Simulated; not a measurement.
## Molecular dynamics of Li5Mg2P2C2O14

The input (input.yaml):

```yaml
crystal:
  lattice:
    - [5.16885, 0.0, 0.0]
    - [0.0, 6.553387, 0.0]
    - [-0.319066, 0.0, 8.475384]
  atoms:
    - { symbol: Li, position: [0.543769, 0.183165, 0.172141] }
    - { symbol: Li, position: [0.553179, 0.443083, 0.497916] }
    - { symbol: Li, position: [0.446821, 0.943083, 0.502084] }
    - { symbol: Li, position: [0.456231, 0.683165, 0.827859] }
    - { symbol: Li, position: [0.017436, 0.997869, 0.999611] }
    - { symbol: Mg, position: [0.976693, 0.748696, 0.280509] }
    - { symbol: Mg, position: [0.023307, 0.248696, 0.719491] }
    - { symbol: P, position: [0.036492, 0.247267, 0.332834] }
    - { symbol: P, position: [0.963508, 0.747267, 0.667166] }
    - { symbol: C, position: [0.497165, 0.740424, 0.13948] }
    - { symbol: C, position: [0.502835, 0.240424, 0.86052] }
    - { symbol: O, position: [0.67553, 0.730456, 0.031026] }
    - { symbol: O, position: [0.251244, 0.769198, 0.094826] }
    - { symbol: O, position: [0.910515, 0.062171, 0.234169] }
    - { symbol: O, position: [0.990434, 0.443495, 0.22968] }
    - { symbol: O, position: [0.56534, 0.726622, 0.291531] }
    - { symbol: O, position: [0.336266, 0.207607, 0.367226] }
    - { symbol: O, position: [0.890852, 0.274548, 0.492829] }
    - { symbol: O, position: [0.109148, 0.774548, 0.507171] }
    - { symbol: O, position: [0.663734, 0.707607, 0.632774] }
    - { symbol: O, position: [0.43466, 0.226622, 0.708469] }
    - { symbol: O, position: [0.009566, 0.943495, 0.77032] }
    - { symbol: O, position: [0.089485, 0.562171, 0.765831] }
    - { symbol: O, position: [0.748756, 0.269198, 0.905174] }
    - { symbol: O, position: [0.32447, 0.230456, 0.968974] }
basis:
  ecutwfc: 420.0
kpoints:
  mp_grid: { grid: [2, 2, 1] }
hamiltonian:
  xc: pbesol
scf:
  occupations: { method: fermi_dirac, width: 0.05 }
  lower_state_search: "off"
md:
  timestep: 1
  n_steps: 350
  ensemble: nvt_langevin
  temperature: 900.0
  initial_velocities: maxwell_boltzmann
  seed: 237959
  friction: 0.02
```

Run as:

```bash
$ dft run input.yaml --threads 1 --pin off --max-ram 3072MiB --backend cpu --events-out ev --progress --plain --runs-dir out
```

It starts from an unrelaxed structure (largest force component 2.23 eV/Å).

Output, in part (step lines):

```
md step     0: t =     0.00 fs  T =   864.0 K  F+E_penalty+E_count = -14681.51096910 eV  E_kin = 2.792016 eV  (17 SCF iters)
md step     1: t =     1.00 fs  T =   856.2 K  F+E_penalty+E_count = -14681.54963645 eV  E_kin = 2.766885 eV  (14 SCF iters)
md step     2: t =     2.00 fs  T =   836.3 K  F+E_penalty+E_count = -14681.56137911 eV  E_kin = 2.702468 eV  (14 SCF iters)
md step     3: t =     3.00 fs  T =   834.6 K  F+E_penalty+E_count = -14681.53646767 eV  E_kin = 2.696869 eV  (14 SCF iters)
md step     4: t =     4.00 fs  T =   803.3 K  F+E_penalty+E_count = -14681.48864314 eV  E_kin = 2.595816 eV  (15 SCF iters)
md step     5: t =     5.00 fs  T =   849.3 K  F+E_penalty+E_count = -14681.42974391 eV  E_kin = 2.744645 eV  (11 SCF iters)
md step     6: t =     6.00 fs  T =   912.5 K  F+E_penalty+E_count = -14681.35942050 eV  E_kin = 2.948803 eV  (11 SCF iters)
md step     7: t =     7.00 fs  T =   923.2 K  F+E_penalty+E_count = -14681.27573082 eV  E_kin = 2.983474 eV  (11 SCF iters)
[... lines left out ...]
md step   350: t =   350.00 fs  T =   988.8 K  F+E_penalty+E_count = -14678.73775735 eV  E_kin = 3.195446 eV  (12 SCF iters)
```

The steps, from the saved trajectory:

```csv
time (fs),T (K),potential energy less start (eV)
0.0,864,0.000
11.0,841,0.692
22.0,842,0.633
33.0,680,1.053
44.0,812,0.872
55.0,660,1.395
66.0,781,1.185
77.0,706,1.402
88.0,638,2.203
99.0,848,1.916
110.0,1150,1.742
121.0,1223,2.169
132.0,949,2.253
143.0,944,2.097
154.0,991,2.261
165.0,1188,1.703
176.0,796,2.476
187.0,698,2.390
198.0,837,2.224
209.0,822,2.522
220.0,764,2.254
231.0,991,1.908
242.0,1017,1.919
253.0,799,2.430
264.0,933,2.016
275.0,981,2.100
286.0,922,2.391
297.0,1159,2.582
308.0,1059,2.505
319.0,1173,2.458
330.0,1182,2.294
341.0,941,2.880
```

All steps were run. A run of 0.35 ps of so small a system gives no equilibrium averages. Limits of this set-up: coarse k mesh, odd electron count without spin.

Mean squared displacements from the first frame to the last, about the centre of mass: Li 0.35 Å², Mg 0.12 Å², P 0.05 Å², C 0.21 Å², O 0.35 Å².

Last frame:

```xyz
25
Lattice="5.1688 0.0000 0.0000 0.0000 6.5534 0.0000 -0.3191 0.0000 8.4754" Properties=species:S:1:pos:R:3
Li 3.302 1.779 1.427
Li 3.016 3.072 4.358
Li 2.307 6.795 4.166
Li 1.983 3.825 6.915
Li 0.277 6.794 8.054
Mg 4.876 5.578 2.288
Mg 0.099 1.766 6.110
P 0.426 1.978 2.844
P 4.763 5.026 5.541
C 2.370 5.469 1.315
C 2.446 1.392 7.272
O 3.627 5.278 0.792
O 1.212 5.249 0.737
O 5.311 0.948 1.806
O 4.721 3.215 2.360
O 2.513 6.006 2.546
O 1.907 2.030 3.081
O 4.784 1.605 4.138
O 0.045 5.526 4.184
O 3.191 4.673 5.412
O 2.585 1.578 6.029
O -0.397 6.306 6.386
O 0.396 3.767 5.914
O 3.535 1.196 7.985
O 1.385 1.642 7.804
```

The run took 12 min on 1 thread of AMD EPYC 9R45 96-Core Processor (Zen 5), with other jobs on the host, peak memory 0.68 GiB.
